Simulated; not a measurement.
# RuW: a trial structure relaxed, part 2 of 3

The task: take a trial cell of RuW to zero force and stress.

DFT PBE, scalar-relativistic, plane waves, PAW. Earlier steps stand in the parts before.

## (3) A loose first relaxation

Contents of input.yaml:

```yaml
crystal:
  lattice:
    - [0.0, 2.45991738, 2.45991738]
    - [2.45991738, 0.0, 2.45991738]
    - [2.45991738, 2.45991738, 0.0]
  atoms:
    - { symbol: Ru, position: [0.25, 0.25, 0.25] }
    - { symbol: W, position: [0.0, 0.0, 0.0] }
basis:
  ecutwfc: 420
kpoints:
  mp_grid: { grid: [6, 6, 6] }
hamiltonian:
  xc: pbe
scf:
  occupations: { method: gaussian, width: 0.1 }
  lower_state_search: "off"
output:
  forces: true
  stress: true
  eigenvalues: true
relax:
  adjacent_minimum: "off"
  f_tol: 0.04
  max_steps: 70
  cell: { stress_tol: 0.4 }
```

On the command line:

```sh
$ dft run input.yaml --threads 1 --pin off --max-ram 2560MiB --backend cpu --events-out ev --progress --plain --runs-dir out
```

The log of the run:

```text
Warning: RAYON_NUM_THREADS=1 ignored (pool sized by the plan → 1); use --threads N
Engine: dft, aarch64-unknown-linux-gnu
[... 4 set-up lines as earlier in the session ...]
  parameter kappa = 0.804
  parameter beta = 0.06672455060314922
  exchange = pbe_x(kappa = kappa, mu = beta*pi^2/3)
  correlation = pbe_c(beta = beta)
Crystal: 2 atoms, lattice volume = 29.771 Å³
Basis set: ecut = 420 eV, 561 PW (Γ), exchange–correlation on 48×48×48 points (8 copies of the dense FFT grid, shifted against one another)
Bands: 19, of which v1, the nominal top of the filled ones, is band 15 counted from 1 (14 counted from 0)
[... 2 set-up lines as earlier in the session ...]
k-points: 16 of 216 (time reversal used)
Non-local potential: Ru, projectors of the file, l = 0: 3, l = 1: 2, l = 2: 2, l = 3: 1
Non-local potential: W, projectors of the file, l = 0: 3, l = 1: 2, l = 2: 2, l = 3: 1
PAW form: soft (Blöchl's): semilocal exchange-correlation on the pseudo side does not see the compensation charge
PAW one-centre angular grid: Ru, 590 points (default); XC on 64 Gauss nodes
PAW one-centre angular grid: W, 590 points (default); XC on 64 Gauss nodes
Initial density: superposition of atomic densities (neutral atoms: chi_scale 0, normalization atom), corrected by the library's trained network
Initial wavefunctions: pseudopotential atomic-orbital guess
Functional: x = pbe(κ = 0.804, μ = 0.2195149727645171), c = pbe(β = 0.06672455060314922)
SCF iter   1: F=—  HF=-16255.842509 eV  |F-HF|=—  |Δ(HF+E_count)|=         —  Δρ=1.40e-2  dr2=6.40e-2  ethr=1.77e-3  ⟨swp⟩=5.2  Hψ=1481  notcnv=0
preconditioner: auto → none  [insulator: Δε(μ)=0.168 eV  Ē_g=7.055 eV  σ=0.100 eV  W_gap=0.69  n_scr=14 (ndim 8)  ℏωp=25.5 eV  f_vac=0.000  D(μ)=1.37/eV (n_scr^D=14)  ε∞_Penn≈14.0]
SCF iter   2: F=—  HF=-16255.836411 eV  |F-HF|=—  |Δ(HF+E_count)|=   6.10e-3  Δρ=6.00e-3  dr2=9.62e-3  ethr=2.13e-4  ⟨swp⟩=2.0  Hψ=467  notcnv=0  defer=1
SCF iter   3: F=—  HF=-16255.833689 eV  |F-HF|=—  |Δ(HF+E_count)|=   2.72e-3  Δρ=9.80e-4  dr2=1.13e-4  ethr=3.21e-5  ⟨swp⟩=2.0  Hψ=496  notcnv=0  defer=1
SCF iter   4: F=—  HF=-16255.833705 eV  |F-HF|=—  |Δ(HF+E_count)|=   1.60e-5  Δρ=2.51e-4  dr2=8.49e-6  ethr=3.77e-7  ⟨swp⟩=2.0  Hψ=540  notcnv=0  defer=1
SCF iter   5: F=—  HF=-16255.833700 eV  |F-HF|=—  |Δ(HF+E_count)|=   4.30e-6  Δρ=3.45e-5  dr2=6.95e-8  ethr=2.83e-8  ⟨swp⟩=2.2  Hψ=546  notcnv=0  defer=1
SCF iter   6: F=-16255.833701 eV  HF=-16255.833701 eV  |F-HF|=4.25e-9  |Δ(HF+E_count)|=   2.05e-8  Δρ=4.21e-6  dr2=4.83e-9  ethr=2.32e-10  ⟨swp⟩=3.2  Hψ=1156  notcnv=0
SCF 1 converged in 6 iterations: F = -16255.833701 eV  dr2 = 4.83e-9
relax step   1: F+E_penalty+E_count = -16255.83370051 eV  Δ(F+E_penalty+E_count) = +0.000e0 eV  max|allowed force component| = 5.366e-16 eV/Å  Δτ_max = 0.0000 Å  P = +144.051 GPa  Ω = 29.771 Å³  (6 SCF iters, dr2 threshold 1.00e-7 eV, accepted)
Crystal: 2 atoms, lattice volume = 34.341 Å³
Basis set: ecut = 420 eV, 645 PW (Γ), exchange–correlation on 48×48×48 points (8 copies of the dense FFT grid, shifted against one another)
Initial density: handed on by an earlier stage of this run
Initial wavefunctions: those handed on with the density
iter 1 solved again at ethr=4.10e-4 eV; its pass at ethr=3.10e-3 eV (dr2=1.23e-1 eV) is discarded
SCF iter   1: F=—  HF=-16258.801658 eV  |F-HF|=—  |Δ(HF+E_count)|=         —  Δρ=1.51e-2  dr2=1.20e-1  ethr=4.10e-4  ⟨swp⟩=1.2  Hψ=1677  notcnv=0
preconditioner: auto → Kerker (q_TF=auto, 2.668 Å⁻¹)  [metal: Δε(μ)=0.019 eV  Ē_g=6.100 eV  σ=0.100 eV  W_gap=0.11  n_scr=14 (ndim 8)  ℏωp=23.7 eV  f_vac=0.000  D(μ)=1.84/eV (n_scr^D=14)]
SCF iter   2: F=—  HF=-16258.784687 eV  |F-HF|=—  |Δ(HF+E_count)|=   1.70e-2  Δρ=9.13e-3  dr2=4.58e-2  ethr=4.02e-4  ⟨swp⟩=1.0  Hψ=304  notcnv=0
preconditioner: auto → none  [insulator: Δε(μ)=0.157 eV  Ē_g=6.067 eV  σ=0.100 eV  W_gap=0.51  n_scr=14 (ndim 8)  ℏωp=23.7 eV  f_vac=0.000  D(μ)=1.93/eV (n_scr^D=14)  ε∞_Penn≈16.3]
SCF iter   3: F=—  HF=-16258.773400 eV  |F-HF|=—  |Δ(HF+E_count)|=   1.13e-2  Δρ=8.40e-4  dr2=1.89e-4  ethr=1.53e-4  ⟨swp⟩=2.0  Hψ=479  notcnv=0
SCF iter   4: F=—  HF=-16258.773490 eV  |F-HF|=—  |Δ(HF+E_count)|=   8.99e-5  Δρ=2.38e-4  dr2=1.78e-5  ethr=6.30e-7  ⟨swp⟩=2.0  Hψ=532  notcnv=0
SCF iter   5: F=—  HF=-16258.773485 eV  |F-HF|=—  |Δ(HF+E_count)|=   4.41e-6  Δρ=5.81e-5  dr2=1.05e-6  ethr=5.95e-8  ⟨swp⟩=2.0  Hψ=512  notcnv=0
SCF iter   6: F=-16258.773485 eV  HF=-16258.773485 eV  |F-HF|=4.90e-8  |Δ(HF+E_count)|=   5.67e-8  Δρ=1.42e-5  dr2=7.18e-8  ethr=6.67e-10  ⟨swp⟩=5.2  Hψ=1316  notcnv=0
SCF 2 converged in 6 iterations: F = -16258.773485 eV  dr2 = 7.18e-8
relax step   2: F+E_penalty+E_count = -16258.77348519 eV  Δ(F+E_penalty+E_count) = -2.940e0 eV  max|allowed force component| = 1.619e-16 eV/Å  Δτ_max = 0.0000 Å  P = +69.614 GPa  Ω = 34.341 Å³  energy of the carried Pulay correction = -2.832e-3 eV  (6 SCF iters, dr2 threshold 2.00e-7 eV, accepted)
Crystal: 2 atoms, lattice volume = 39.355 Å³
Basis set: ecut = 420 eV, 749 PW (Γ), exchange–correlation on 48×48×48 points (8 copies of the dense FFT grid, shifted against one another)
iter 1 solved again at ethr=3.21e-4 eV; its pass at ethr=3.10e-3 eV (dr2=9.63e-2 eV) is discarded
SCF iter   1: F=—  HF=-16260.187688 eV  |F-HF|=—  |Δ(HF+E_count)|=         —  Δρ=1.24e-2  dr2=9.40e-2  ethr=3.21e-4  ⟨swp⟩=1.0  Hψ=1629  notcnv=0
preconditioner: auto → none  [insulator: Δε(μ)=0.179 eV  Ē_g=5.279 eV  σ=0.100 eV  W_gap=0.79  n_scr=14 (ndim 8)  ℏωp=22.1 eV  f_vac=0.000  D(μ)=1.23/eV (n_scr^D=14)  ε∞_Penn≈18.6]
SCF iter   2: F=—  HF=-16260.170720 eV  |F-HF|=—  |Δ(HF+E_count)|=   1.70e-2  Δρ=5.41e-3  dr2=1.53e-2  ethr=3.13e-4  ⟨swp⟩=2.4  Hψ=472  notcnv=0
SCF iter   3: F=—  HF=-16260.169457 eV  |F-HF|=—  |Δ(HF+E_count)|=   1.26e-3  Δρ=1.06e-3  dr2=3.31e-4  ethr=5.11e-5  ⟨swp⟩=1.3  Hψ=315  notcnv=0
SCF iter   4: F=—  HF=-16260.169503 eV  |F-HF|=—  |Δ(HF+E_count)|=   4.63e-5  Δρ=2.23e-4  dr2=6.28e-6  ethr=1.10e-6  ⟨swp⟩=2.0  Hψ=465  notcnv=0
SCF iter   5: F=—  HF=-16260.169517 eV  |F-HF|=—  |Δ(HF+E_count)|=   1.42e-5  Δρ=2.36e-5  dr2=1.53e-7  ethr=2.09e-8  ⟨swp⟩=2.0  Hψ=500  notcnv=0
SCF iter   6: F=-16260.169517 eV  HF=-16260.169517 eV  |F-HF|=9.84e-9  |Δ(HF+E_count)|=   5.92e-8  Δρ=5.33e-6  dr2=1.34e-8  ethr=5.10e-10  ⟨swp⟩=2.9  Hψ=1148  notcnv=0
SCF 3 converged in 6 iterations: F = -16260.169517 eV  dr2 = 1.34e-8
relax step   3: F+E_penalty+E_count = -16260.16951730 eV  Δ(F+E_penalty+E_count) = -1.396e0 eV  max|allowed force component| = 1.573e-16 eV/Å  Δτ_max = 0.0000 Å  P = +24.158 GPa  Ω = 39.355 Å³  energy of the carried Pulay correction = -5.513e-3 eV  (6 SCF iters, dr2 threshold 2.00e-7 eV, accepted)
Crystal: 2 atoms, lattice volume = 42.810 Å³
Basis set: ecut = 420 eV, 869 PW (Γ), exchange–correlation on 48×48×48 points (8 copies of the dense FFT grid, shifted against one another)
iter 1 solved again at ethr=9.75e-5 eV; its pass at ethr=3.10e-3 eV (dr2=2.92e-2 eV) is discarded
SCF iter   1: F=—  HF=-16260.470355 eV  |F-HF|=—  |Δ(HF+E_count)|=         —  Δρ=6.92e-3  dr2=2.91e-2  ethr=9.75e-5  ⟨swp⟩=1.0  Hψ=1845  notcnv=0
preconditioner: auto → none  [insulator: Δε(μ)=0.151 eV  Ē_g=4.800 eV  σ=0.100 eV  W_gap=0.70  n_scr=14 (ndim 8)  ℏωp=21.2 eV  f_vac=0.000  D(μ)=1.19/eV (n_scr^D=8)  ε∞_Penn≈20.6]
SCF iter   2: F=—  HF=-16260.466037 eV  |F-HF|=—  |Δ(HF+E_count)|=   4.32e-3  Δρ=3.09e-3  dr2=4.84e-3  ethr=9.71e-5  ⟨swp⟩=2.4  Hψ=381  notcnv=0
SCF iter   3: F=—  HF=-16260.465737 eV  |F-HF|=—  |Δ(HF+E_count)|=   3.01e-4  Δρ=5.84e-4  dr2=8.59e-5  ethr=1.61e-5  ⟨swp⟩=1.4  Hψ=310  notcnv=0
SCF iter   4: F=—  HF=-16260.465745 eV  |F-HF|=—  |Δ(HF+E_count)|=   8.92e-6  Δρ=1.32e-4  dr2=2.62e-6  ethr=2.86e-7  ⟨swp⟩=2.4  Hψ=504  notcnv=0
iter 5 did not close the SCF: its close was put off for the readings that it lacked (scf_convergence_deferred on its scf_iter line)
SCF iter   5: F=-16260.465749 eV  HF=-16260.465749 eV  |F-HF|=4.96e-8  |Δ(HF+E_count)|=   3.14e-6  Δρ=1.81e-5  dr2=1.23e-7  ethr=8.72e-9  ⟨swp⟩=2.1  Hψ=472  notcnv=0
SCF iter   6: F=-16260.465749 eV  HF=-16260.465749 eV  |F-HF|=4.37e-10  |Δ(HF+E_count)|=   2.78e-8  Δρ=1.34e-6  dr2=3.00e-10  ethr=4.09e-10  ⟨swp⟩=2.3  Hψ=1102  notcnv=0
SCF 4 converged in 6 iterations: F = -16260.465749 eV  dr2 = 3.00e-10
relax step   4: F+E_penalty+E_count = -16260.46574866 eV  Δ(F+E_penalty+E_count) = -2.962e-1 eV  max|allowed force component| = 1.249e-16 eV/Å  Δτ_max = 0.0000 Å  P = +4.601 GPa  Ω = 42.810 Å³  energy of the carried Pulay correction = -7.148e-3 eV  (6 SCF iters, dr2 threshold 2.00e-7 eV, accepted)
Crystal: 2 atoms, lattice volume = 43.846 Å³
iter 1 solved again at ethr=6.65e-6 eV; its pass at ethr=3.10e-3 eV (dr2=1.99e-3 eV) is discarded
SCF iter   1: F=—  HF=-16260.479892 eV  |F-HF|=—  |Δ(HF+E_count)|=         —  Δρ=1.93e-3  dr2=2.14e-3  ethr=6.65e-6  ⟨swp⟩=2.0  Hψ=1612  notcnv=0
preconditioner: auto → none  [insulator: Δε(μ)=0.134 eV  Ē_g=4.658 eV  σ=0.100 eV  W_gap=0.63  n_scr=14 (ndim 8)  ℏωp=21.0 eV  f_vac=0.000  D(μ)=1.31/eV (n_scr^D=14)  ε∞_Penn≈21.3]
SCF iter   2: F=—  HF=-16260.479616 eV  |F-HF|=—  |Δ(HF+E_count)|=   2.76e-4  Δρ=8.74e-4  dr2=3.67e-4  ethr=6.65e-6  ⟨swp⟩=2.2  Hψ=363  notcnv=0
SCF iter   3: F=—  HF=-16260.479598 eV  |F-HF|=—  |Δ(HF+E_count)|=   1.81e-5  Δρ=1.49e-4  dr2=5.06e-6  ethr=1.22e-6  ⟨swp⟩=1.2  Hψ=308  notcnv=0
SCF iter   4: F=—  HF=-16260.479600 eV  |F-HF|=—  |Δ(HF+E_count)|=   2.68e-6  Δρ=3.47e-5  dr2=1.69e-7  ethr=1.69e-8  ⟨swp⟩=2.2  Hψ=477  notcnv=0
iter 5 did not close the SCF: its close was put off for the readings that it lacked (scf_convergence_deferred on its scf_iter line)
SCF iter   5: F=-16260.479601 eV  HF=-16260.479601 eV  |F-HF|=9.82e-11  |Δ(HF+E_count)|=   2.22e-7  Δρ=3.52e-6  dr2=3.94e-9  ethr=5.62e-10  ⟨swp⟩=2.1  Hψ=421  notcnv=0
SCF iter   6: F=-16260.479601 eV  HF=-16260.479601 eV  |F-HF|=4.91e-11  |Δ(HF+E_count)|=   1.93e-9  Δρ=3.72e-7  dr2=2.02e-11  ethr=1.31e-11  ⟨swp⟩=1.7  Hψ=865  notcnv=0
SCF 5 converged in 6 iterations: F = -16260.479601 eV  dr2 = 2.02e-11
relax step   5: F+E_penalty+E_count = -16260.47960066 eV  Δ(F+E_penalty+E_count) = -1.385e-2 eV  max|allowed force component| = 1.712e-16 eV/Å  Δτ_max = 0.0000 Å  P = -0.100 GPa  Ω = 43.846 Å³  energy of the carried Pulay correction = -7.610e-3 eV  (6 SCF iters, dr2 threshold 2.00e-7 eV, accepted)
Basis set: ecut = 420 eV, 869 PW (Γ), exchange–correlation on 54×54×54 points (8 copies of the dense FFT grid, shifted against one another)
Initial wavefunctions: pseudopotential atomic-orbital guess (no wavefunctions were taken with the density)
iter 1 solved again at ethr=3.45e-6 eV; its pass at ethr=3.10e-3 eV (dr2=1.04e-3 eV) is discarded
SCF iter   1: F=—  HF=-16260.534626 eV  |F-HF|=—  |Δ(HF+E_count)|=         —  Δρ=2.87e-3  dr2=8.29e-4  ethr=3.45e-6  ⟨swp⟩=2.9  Hψ=1931  notcnv=0
preconditioner: auto → none  [insulator: Δε(μ)=0.130 eV  Ē_g=4.650 eV  σ=0.100 eV  W_gap=0.62  n_scr=14 (ndim 8)  ℏωp=21.0 eV  f_vac=0.000  D(μ)=1.36/eV (n_scr^D=14)  ε∞_Penn≈21.4]
SCF iter   2: F=—  HF=-16260.536363 eV  |F-HF|=—  |Δ(HF+E_count)|=   1.74e-3  Δρ=1.24e-3  dr2=9.34e-5  ethr=2.76e-6  ⟨swp⟩=2.1  Hψ=525  notcnv=0
SCF iter   3: F=—  HF=-16260.536915 eV  |F-HF|=—  |Δ(HF+E_count)|=   5.52e-4  Δρ=4.71e-4  dr2=1.43e-5  ethr=3.11e-7  ⟨swp⟩=2.0  Hψ=527  notcnv=0
SCF iter   4: F=—  HF=-16260.537008 eV  |F-HF|=—  |Δ(HF+E_count)|=   9.28e-5  Δρ=5.90e-5  dr2=4.19e-7  ethr=4.77e-8  ⟨swp⟩=2.1  Hψ=518  notcnv=0
SCF iter   5: F=—  HF=-16260.537012 eV  |F-HF|=—  |Δ(HF+E_count)|=   4.01e-6  Δρ=6.23e-6  dr2=2.67e-9  ethr=1.40e-9  ⟨swp⟩=2.1  Hψ=527  notcnv=0
SCF iter   6: F=-16260.537012 eV  HF=-16260.537012 eV  |F-HF|=2.91e-11  |Δ(HF+E_count)|=   1.33e-8  Δρ=3.88e-7  dr2=1.87e-11  ethr=4.27e-12  ⟨swp⟩=4.7  Hψ=1111  notcnv=0
SCF 6 converged in 6 iterations: F = -16260.537012 eV  dr2 = 1.87e-11
relax step   6: F+E_penalty+E_count = -16260.53701232 eV  Δ(F+E_penalty+E_count) = -5.741e-2 eV  max|allowed force component| = 1.619e-16 eV/Å  Δτ_max = 0.0000 Å  P = +2.339 GPa  Ω = 43.846 Å³  stress off target by 2.34e0 GPa  SCF on the basis re-selected at this cell (its energy is not comparable with the rows above)  (6 SCF iters)
basis re-selected at this cell: Δ(F+E_penalty+E_count) = -5.741e-2 eV, ΔP = +2.440 GPa vs the last step (what re-selecting the basis moved, of the pressure what is left beyond the Pulay correction that the steps carried, after the strain that the cell walked since its last selection, with what the two solves' SCF thresholds leave and, on support functions, any second-order correction that the steps lacked; it is no measure of the basis error at this ecutwfc). The dense FFT grid was sized anew with the basis: this SCF ran on 27×27×27 points, the steps before it on 24×24×24, so part of this shift can come from that change (see relax.cell in the input reference). This SCF's stress stands 2.34e0 GPa from its target on what of the cell is left free (relax.cell.stress_tol is 4.00e-1 GPa) and its largest allowed force component is 1.62e-16 eV/Å (relax.f_tol is 4.00e-2 eV/Å): not within both, so this SCF does not close the relaxation
Crystal: 2 atoms, lattice volume = 44.392 Å³
Basis set: ecut = 420 eV, 893 PW (Γ), exchange–correlation on 54×54×54 points (8 copies of the dense FFT grid, shifted against one another)
iter 1 solved again at ethr=1.98e-6 eV; its pass at ethr=3.10e-3 eV (dr2=5.94e-4 eV) is discarded
SCF iter   1: F=—  HF=-16260.541427 eV  |F-HF|=—  |Δ(HF+E_count)|=         —  Δρ=9.80e-4  dr2=5.96e-4  ethr=1.98e-6  ⟨swp⟩=2.0  Hψ=1706  notcnv=0
preconditioner: auto → none  [insulator: Δε(μ)=0.128 eV  Ē_g=4.591 eV  σ=0.100 eV  W_gap=0.61  n_scr=14 (ndim 8)  ℏωp=20.9 eV  f_vac=0.000  D(μ)=1.33/eV (n_scr^D=14)  ε∞_Penn≈21.6]
SCF iter   2: F=—  HF=-16260.541360 eV  |F-HF|=—  |Δ(HF+E_count)|=   6.70e-5  Δρ=4.24e-4  dr2=8.77e-5  ethr=1.98e-6  ⟨swp⟩=1.8  Hψ=326  notcnv=0
SCF iter   3: F=—  HF=-16260.541356 eV  |F-HF|=—  |Δ(HF+E_count)|=   3.70e-6  Δρ=7.63e-5  dr2=1.66e-6  ethr=2.92e-7  ⟨swp⟩=1.4  Hψ=316  notcnv=0
iter 4 did not close the SCF: its close was put off for the readings that it lacked (scf_convergence_deferred on its scf_iter line)
SCF iter   4: F=-16260.541356 eV  HF=-16260.541356 eV  |F-HF|=1.26e-8  |Δ(HF+E_count)|=   1.09e-7  Δρ=2.04e-5  dr2=1.04e-7  ethr=5.53e-9  ⟨swp⟩=2.1  Hψ=527  notcnv=0
iter 5 did not close the SCF: its close was put off for the readings that it lacked (scf_convergence_deferred on its scf_iter line)
SCF iter   5: F=-16260.541356 eV  HF=-16260.541356 eV  |F-HF|=2.07e-9  |Δ(HF+E_count)|=   6.96e-8  Δρ=3.77e-6  dr2=5.90e-9  ethr=3.45e-10  ⟨swp⟩=2.2  Hψ=436  notcnv=0
SCF iter   6: F=-16260.541356 eV  HF=-16260.541356 eV  |F-HF|=3.64e-12  |Δ(HF+E_count)|=   1.78e-9  Δρ=4.94e-7  dr2=6.84e-11  ethr=1.97e-11  ⟨swp⟩=2.0  Hψ=837  notcnv=0
SCF 7 converged in 6 iterations: F = -16260.541356 eV  dr2 = 6.84e-11
relax step   7: F+E_penalty+E_count = -16260.54135593 eV  Δ(F+E_penalty+E_count) = -4.344e-3 eV  max|allowed force component| = 1.804e-16 eV/Å  Δτ_max = 0.0000 Å  P = +0.340 GPa  Ω = 44.392 Å³  energy of the carried Pulay correction = -1.861e-4 eV  (6 SCF iters, dr2 threshold 2.00e-7 eV, accepted)
iter 1 solved again at ethr=2.98e-7 eV; its pass at ethr=3.10e-3 eV (dr2=8.95e-5 eV) is discarded
SCF iter   1: F=—  HF=-16260.541494 eV  |F-HF|=—  |Δ(HF+E_count)|=         —  Δρ=4.34e-5  dr2=5.72e-8  ethr=2.98e-7  ⟨swp⟩=2.9  Hψ=2043  notcnv=0
eigensolver tolerance schedule: the retry pair's looser diagonalisation over-reported the residual by 1562.44 of it (diagonalisation noise at 0.18 of the residual, at the tolerance the schedule requests for it); recorded, not acted on — ethr = c·dr2/N_el stays at c = 1.0e-1
preconditioner: auto → none  [insulator: Δε(μ)=0.126 eV  Ē_g=4.588 eV  σ=0.100 eV  W_gap=0.60  n_scr=14 (ndim 8)  ℏωp=20.9 eV  f_vac=0.000  D(μ)=1.35/eV (n_scr^D=14)  ε∞_Penn≈21.7]
SCF iter   2: F=—  HF=-16260.541506 eV  |F-HF|=—  |Δ(HF+E_count)|=   1.15e-5  Δρ=2.15e-5  dr2=1.29e-8  ethr=1.91e-10  ⟨swp⟩=3.0  Hψ=560  notcnv=0
iter 3 did not close the SCF: its close was put off for the readings that it lacked (scf_convergence_deferred on its scf_iter line)
SCF iter   3: F=-16260.541507 eV  HF=-16260.541507 eV  |F-HF|=8.45e-9  |Δ(HF+E_count)|=   1.10e-6  Δρ=2.07e-6  dr2=6.21e-10  ethr=4.29e-11  ⟨swp⟩=2.4  Hψ=509  notcnv=0
iter 4 did not close the SCF: its close was put off for the readings that it lacked (scf_convergence_deferred on its scf_iter line)
SCF iter   4: F=-16260.541507 eV  HF=-16260.541507 eV  |F-HF|=3.64e-10  |Δ(HF+E_count)|=   8.35e-9  Δρ=5.21e-7  dr2=2.53e-11  ethr=2.07e-12  ⟨swp⟩=2.0  Hψ=436  notcnv=0
iter 5 did not close the SCF: its close was put off for the readings that it lacked (scf_convergence_deferred on its scf_iter line)
SCF iter   5: F=-16260.541507 eV  HF=-16260.541507 eV  |F-HF|=3.64e-12  |Δ(HF+E_count)|=  3.64e-10  Δρ=9.36e-8  dr2=1.71e-12  ethr=1.00e-12  ⟨swp⟩=1.0  Hψ=304  notcnv=0
SCF iter   6: F=-16260.541507 eV  HF=-16260.541507 eV  |F-HF|=3.64e-12  |Δ(HF+E_count)|=  3.64e-12  Δρ=2.13e-8  dr2=1.20e-13  ethr=1.00e-12  ⟨swp⟩=1.6  Hψ=706  notcnv=0
SCF 8 converged in 6 iterations: F = -16260.541507 eV  dr2 = 1.20e-13
relax step   8: F+E_penalty+E_count = -16260.54150671 eV  Δ(F+E_penalty+E_count) = -1.508e-4 eV  max|allowed force component| = 1.943e-16 eV/Å  Δτ_max = 0.0000 Å  P = +0.333 GPa  Ω = 44.392 Å³  stress off target by 3.33e-1 GPa  SCF on the basis re-selected at this cell (its energy is not comparable with the rows above)  (6 SCF iters)
basis re-selected at this cell: Δ(F+E_penalty+E_count) = -1.508e-4 eV, ΔP = -0.007 GPa vs the last step (what re-selecting the basis moved, of the pressure what is left beyond the Pulay correction that the steps carried, after the strain that the cell walked since its last selection, with what the two solves' SCF thresholds leave and, on support functions, any second-order correction that the steps lacked; it is no measure of the basis error at this ecutwfc). This SCF's stress stands 3.33e-1 GPa from its target on what of the cell is left free (relax.cell.stress_tol is 4.00e-1 GPa) and its largest allowed force component is 1.94e-16 eV/Å (relax.f_tol is 4.00e-2 eV/Å): within both
SCF converged after 6 iterations
Free energy (F): -16260.541507 eV
Harris-Foulkes:  -16260.541507 eV  (|F-HF|=3.64e-12)
Internal energy: -16260.534742 eV  (E = F + TS)
E sigma→0 (E₀):  -16260.538124 eV
Entropy (-TS):   -0.006765 eV (-3.382 meV/atom)
Fermi energy:    13.619549 eV
--- Per-component energies (eV) ---
  E_band       = -401.746953
  E_kinetic    = 961.321425
  E_local      = -3064.714064  (includes V_loc(G=0)·N_el)
  E_nonlocal   = 348.563173
  E_hartree    = 1087.345571
  E_xc         = -453.566874
  E_vxc        = -472.736342  (∫ρ·V_xc dr)
  E_paw        = -12024.693349  (= ΣΔE_a)
  E_vpaw       = -348.872038  (= ΣTr[D̂ρ^β])
  E_aug_tail   = -0.000240  (compensation charges beyond the density's cutoff)
  E_ewald      = -3114.790385
  E_smearing   = -0.006765  (= −TS)
  E_closure    = -0.000000  (closes the sum)
  Σ components = -16260.541507   (vs F -16260.541507, Δ=0.00e0)
--- Forces (eV/Å), atoms counted from 1 ---
  atom   1  Ru    -0.00000000    -0.00000000    -0.00000000
  atom   2  W      0.00000000     0.00000000     0.00000000
  max |Σ_I F_I| component: 1.30e-16 eV/Å
--- Stress (GPa, compression-positive) ---
        0.332648       0.000000       0.000000
        0.000000       0.332648      -0.000000
        0.000000      -0.000000       0.332648
  P = ⅓ Tr σ = 0.3326 GPa (3.326 kbar)
--- Band table (eV; the first three rows and the last of 16) ---
  k-point 0: bands = ["-60.3533", "-58.5801", "-28.7198", "-28.7198", "-28.7198", "-24.5387", "-24.5387", "-24.5387", "7.5362", "10.4940", "10.4940", "11.1539", "11.1539", "11.1539", "14.1019", "14.1019", "14.1019", "17.0416", "17.0416"]
  k-point 1: bands = ["-60.3491", "-58.5850", "-28.7251", "-28.7251", "-28.7187", "-24.5421", "-24.5318", "-24.5318", "8.0209", "10.3402", "10.3402", "11.1187", "11.4398", "11.4398", "13.5808", "14.1055", "14.1055", "16.9722", "16.9722"]
  k-point 2: bands = ["-60.3406", "-58.5951", "-28.7358", "-28.7358", "-28.7166", "-24.5484", "-24.5180", "-24.5180", "9.1794", "10.4096", "10.4096", "11.0454", "11.3987", "11.3987", "12.8673", "14.4938", "14.4938", "16.7355", "16.7355"]
  k-point 15: bands = ["-60.3306", "-58.6069", "-28.7699", "-28.7671", "-28.6722", "-24.5968", "-24.4850", "-24.4791", "9.7259", "9.7531", "10.8734", "11.3902", "12.2362", "12.4859", "12.6321", "13.7130", "16.7364", "16.8885", "17.3724"]
--- Relaxed structure (6 steps of the walk, 6 accepted, 2 SCFs on fresh bases) ---
  F+E_penalty+E_count = -16260.54150671 eV   max|allowed force component| = 1.943e-16 eV/Å   (the final SCF, on the basis selected at the relaxed cell)
  cell:  # Å, volume = 44.3924 Å³
    - [-3.014582214980982e-33, 2.8103446148612456, 2.8103446148612456]
    - [2.8103446148612456, 6.180351649611009e-33, 2.8103446148612456]
    - [2.8103446148612456, 2.8103446148612456, 6.435119969215285e-33]
  atoms:
    - { symbol: Ru, position: [0.24999999999999997, 0.24999999999999997, 0.24999999999999997] }
    - { symbol: W, position: [-1.6571905010970934e-33, 2.283530218047176e-33, 1.4745080836533196e-33] }
```

Run time: 8.5 s. Hardware: 1 thread of Arm Neoverse V2, shared host; peak memory 0.3 GiB.

Relaxation path:

| step | E - E(step 1) (eV/cell) | largest force component (eV/Å) | pressure (GPa) | volume (Å³) |
| --- | --- | --- | --- | --- |
| 1 | 0.0000 | 0.0000 | 144.05 | 29.77 |
| 2 | -2.9398 | 0.0000 | 69.61 | 34.34 |
| 3 | -4.3358 | 0.0000 | 24.16 | 39.36 |
| 4 | -4.6320 | 0.0000 | 4.60 | 42.81 |
| 5 | -4.6459 | 0.0000 | -0.10 | 43.85 |
| 6 | -4.7033 | 0.0000 | 2.34 | 43.85 |
| 7 | -4.7077 | 0.0000 | 0.34 | 44.39 |
| 8 | -4.7078 | 0.0000 | 0.33 | 44.39 |

Step 1 is the start. Steps 6, 8 each repeat the geometry before them on a plane-wave basis chosen anew, so the energy can jump there without any move.

Lengths and angles in the start's conventional setting:

|  | before | after | change |
| --- | --- | --- | --- |
| a (Å) | 4.920 | 5.621 | +14.2 % |
| b (Å) | 4.920 | 5.621 | +14.2 % |
| c (Å) | 4.920 | 5.621 | +14.2 % |
| volume (Å³/atom) | 14.89 | 22.20 | +49.1 % |
| shortest distance (Å) | 2.130 | 2.434 | +14.2 % |
| space group (0.01 Å) | F-43m | F-43m | same |

Forces and stress were held to the start's 24 operations: a distortion of lower symmetry was not tested.

[end of part 2 of 3]
